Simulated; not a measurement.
# C: random displacements, part 2 of 2

This session takes C and sets out to see what random moves of the atoms cost.

DFT r2SCAN, scalar-relativistic, plane waves, PAW. The steps go on from the part before.

## (10) Point rms move = 0.106 Å

A COD entry behind a cell of this session may itself be a prediction, so a difference from it is no test against experiment.

Input file input.yaml:

```yaml
crystal:
  lattice:
    - [2.6377560623, 0.0051567235, -0.1252944022]
    - [-1.3144121776, 2.1030465616, 0.0352207366]
    - [-0.4092078006, -0.1034311685, 8.3951023622]
  atoms:
    - { symbol: C, position: [-0.0144548158, 0.0088304595, 0.0898764641] }
    - { symbol: C, position: [-0.0125646132, 0.0084779834, 0.6090079027] }
    - { symbol: C, position: [-0.0220384333, -0.0256739981, 0.4165916345] }
    - { symbol: C, position: [0.0509724189, 0.0266254581, 0.9106051368] }
    - { symbol: C, position: [0.3093601769, 0.6740181141, 0.1579461091] }
    - { symbol: C, position: [0.6832008142, 0.3590663846, 0.6467580612] }
    - { symbol: C, position: [0.3138260238, 0.616071562, 0.3384288833] }
    - { symbol: C, position: [0.6916984286, 0.3325840364, 0.8307858083] }
basis:
  ecutwfc: 500
kpoints:
  mp_grid: { grid: [12, 12, 4] }
hamiltonian:
  xc: r2scan
scf:
  occupations: { method: gaussian, width: 0.05 }
output:
  forces: true
  stress: true
  eigenvalues: true
```

Run with:

```sh
$ dft run input.yaml --threads 2 --pin off --max-ram 5120MiB --backend cpu --events-out ev --progress --plain --runs-dir out
```

Standard output, shortened:

```text
[...]
SCF converged after 8 iterations
Free energy (F): -2009.290512 eV
[...]
E sigma→0 (E₀):  -2009.290512 eV
Fermi energy:    14.945467 eV
[...]
--- Forces (eV/Å), atoms counted from 1 ---
  atom   1  C      0.72296338     0.08667764     0.97697746
  atom   2  C      1.54075280     2.10600478    -7.85097805
  atom   3  C      0.07564092    -0.48146934    -3.68928139
  atom   4  C     -2.01536936    -1.88474255    -4.25942112
  atom   5  C      0.87802834    -0.68753230    -1.28335931
  atom   6  C     -1.08940611    -2.79298848     5.72140384
  atom   7  C     -0.77330780     1.85696611     4.53316363
  atom   8  C      0.66068115     1.79707543     5.85150908
[...]
--- Stress (GPa, compression-positive) ---
      -44.118957      -2.800145      41.883702
       -2.800153      41.634223       6.085480
       41.883696       6.085473     -13.272406
  P = ⅓ Tr σ = -5.2524 GPa (-52.524 kbar)
--- Band table (eV; the first three rows and the last of 292) ---
  k-point 0: bands = ["-9.8060", "-8.2150", "-7.2024", "-3.6005", "-1.1564", "5.1249", "6.3290", "8.8201", "9.3493", "10.2490", "11.0398", "11.8622", "12.3324", "13.0090", "13.7937", "14.0674", "17.0218", "17.6297", "18.3824", "19.1420", "19.7959", "20.5837", "21.1613"]
[...]
```

Wall time 23 s (2 threads of Intel Xeon Platinum 8375C at 2.90GHz (Ice Lake), shared host); peak memory 0.73 GiB.

## (11) Point rms move = 0.037 Å

Input file input.yaml:

```yaml
crystal:
  lattice:
    - [2.5217706419, 0.0457007651, 0.1058516869]
    - [-1.2213072974, 2.0409589974, -0.1153944038]
    - [0.3457084691, -0.2355825407, 8.3450538888]
  atoms:
    - { symbol: C, position: [0.0059943645, 0.0054398273, 0.0952614706] }
    - { symbol: C, position: [0.0022225295, 0.0023005527, 0.5969243686] }
    - { symbol: C, position: [-0.000412298, 0.0065549154, 0.4056244499] }
    - { symbol: C, position: [-0.000571386, 0.0068946355, 0.9013919877] }
    - { symbol: C, position: [0.325769012, 0.6507021015, 0.1594485333] }
    - { symbol: C, position: [0.6658402795, 0.3411245642, 0.6609149563] }
    - { symbol: C, position: [0.3289917114, 0.652013562, 0.3379534648] }
    - { symbol: C, position: [0.6721657871, 0.3349698415, 0.8424807689] }
basis:
  ecutwfc: 500
kpoints:
  mp_grid: { grid: [12, 12, 4] }
hamiltonian:
  xc: r2scan
scf:
  occupations: { method: gaussian, width: 0.05 }
output:
  forces: true
  stress: true
  eigenvalues: true
```

Run with:

```sh
$ dft run input.yaml --threads 2 --pin off --max-ram 5120MiB --backend cpu --events-out ev --progress --plain --runs-dir out
```

Standard output, shortened:

```text
Warning: RAYON_NUM_THREADS=2 ignored (pool sized by the plan → 2); use --threads N
[...]
Pseudopotentials: kind: paw
Pseudopotential: C, paw, valence charge 4, recommended cutoff 500 eV (meta_gga), C.paw
Functional definition: r2SCAN
[...]
Crystal: 8 atoms, lattice volume = 43.302 Å³
Basis set: ecut = 500 eV, 1117 PW (Γ), exchange–correlation on 80×72×256 points (64 copies of the dense FFT grid, shifted against one another)
Bands: 24, of which v1, the nominal top of the filled ones, is band 16 counted from 1 (15 counted from 0)
Symmetry: 1 space group operations
Space group: P1 (ITA 1), of the structure as read, at distance tolerance 3.5e-5 Å
k-points: 292 of 576 (time reversal used)
[...]
SCF iter   1: F=—  HF=-2010.390166 eV  |F-HF|=—  |Δ(HF+E_count)|=         —  Δρ=1.06e-2  dr2=1.78e-2  dr2_τ=1.77e0  ethr=1.77e-3  ⟨swp⟩=5.8  Hψ=35237  notcnv=0  defer=234
[...]
SCF iter   8: F=-2010.629711 eV  HF=-2010.629711 eV  |F-HF|=5.59e-9  |Δ(HF+E_count)|=   1.14e-8  Δρ=8.60e-6  dr2=1.10e-8  dr2_τ=1.43e-9  ethr=3.13e-10  ⟨swp⟩=9.1  Hψ=27130  notcnv=0
[...]
SCF converged after 8 iterations
Free energy (F): -2010.629711 eV
[...]
E sigma→0 (E₀):  -2010.629711 eV
Fermi energy:    16.525633 eV
[...]
--- Forces (eV/Å), atoms counted from 1 ---
  atom   1  C     -0.26703154    -2.68439843    -1.41606679
  atom   2  C     -0.08448750     0.29306880    -1.16336674
  atom   3  C      0.37879744    -1.45125748     0.13299476
  atom   4  C      0.61770127     0.39254088     2.64976063
  atom   5  C      0.21912887     2.76213093    -1.66564135
  atom   6  C      0.06022920    -0.34779314    -1.77737315
  atom   7  C     -0.14444205     1.39058622     2.99940996
  atom   8  C     -0.77990114    -0.35486817     0.24024392
[...]
--- Stress (GPa, compression-positive) ---
       -0.133446     -23.057692     -41.935910
      -23.057695      77.772096      31.009160
      -41.935916      31.009167       1.380641
  P = ⅓ Tr σ = 26.3398 GPa (263.398 kbar)
--- Band table (eV; the first three rows and the last of 292) ---
[... band rows left out ...]
[...]
```

Wall time 21 s (2 threads of Intel Xeon Platinum 8375C at 2.90GHz (Ice Lake), shared host); peak memory 0.7 GiB.

## (12) All points together

All points in order; energies are free energies above the reference cell:

```
rms move (Å)  ΔE (meV/atom)  largest force (eV/Å)  shortest distance (Å)  pressure (GPa)  gap on the mesh (eV)
       0.000            0.0                  0.36                   1.54            -1.9                  4.64
       0.037          213.7                  3.31                   1.41            26.3                  3.04
       0.042           44.1                  2.87                   1.47            -0.2                  3.81
       0.106          381.1                  8.27                   1.41            -5.3                  1.76
       0.161          617.4                 12.51                   1.31            31.7                  0.25
       0.276         1365.8                 26.60                   1.10            46.8                  0.00
       0.433         2788.1                 33.30                   1.10           107.7                  0.00
       0.478         2431.3                 17.82                   1.14            72.3                  0.00
       0.516         3479.6                 23.24                   1.11           139.8                  0.00
```

Where the gap reads zero, the mesh chosen for the insulator is on the coarse side.

## (13) Outcome

The summary covers parts 1 to 2.

| quantity | value |
| --- | --- |
| costliest cell | 3479.6 meV/atom at an rms move of 0.516 Å |

What this shows: The cost runs from 44.1 to 3479.6 meV/atom. Energy over the square of the rms move lies between 10.6 and 158.7 eV/Å² per atom; a harmonic solid under isotropic random moves would keep it roughly constant, while strain and close contacts change it. The gap on the mesh, 4.64 eV at the start, reads zero at rms move = 0.276. Where forces pass 15 eV/Å atoms stand far too close, the PAW spheres overlap strongly and those numbers are rough.
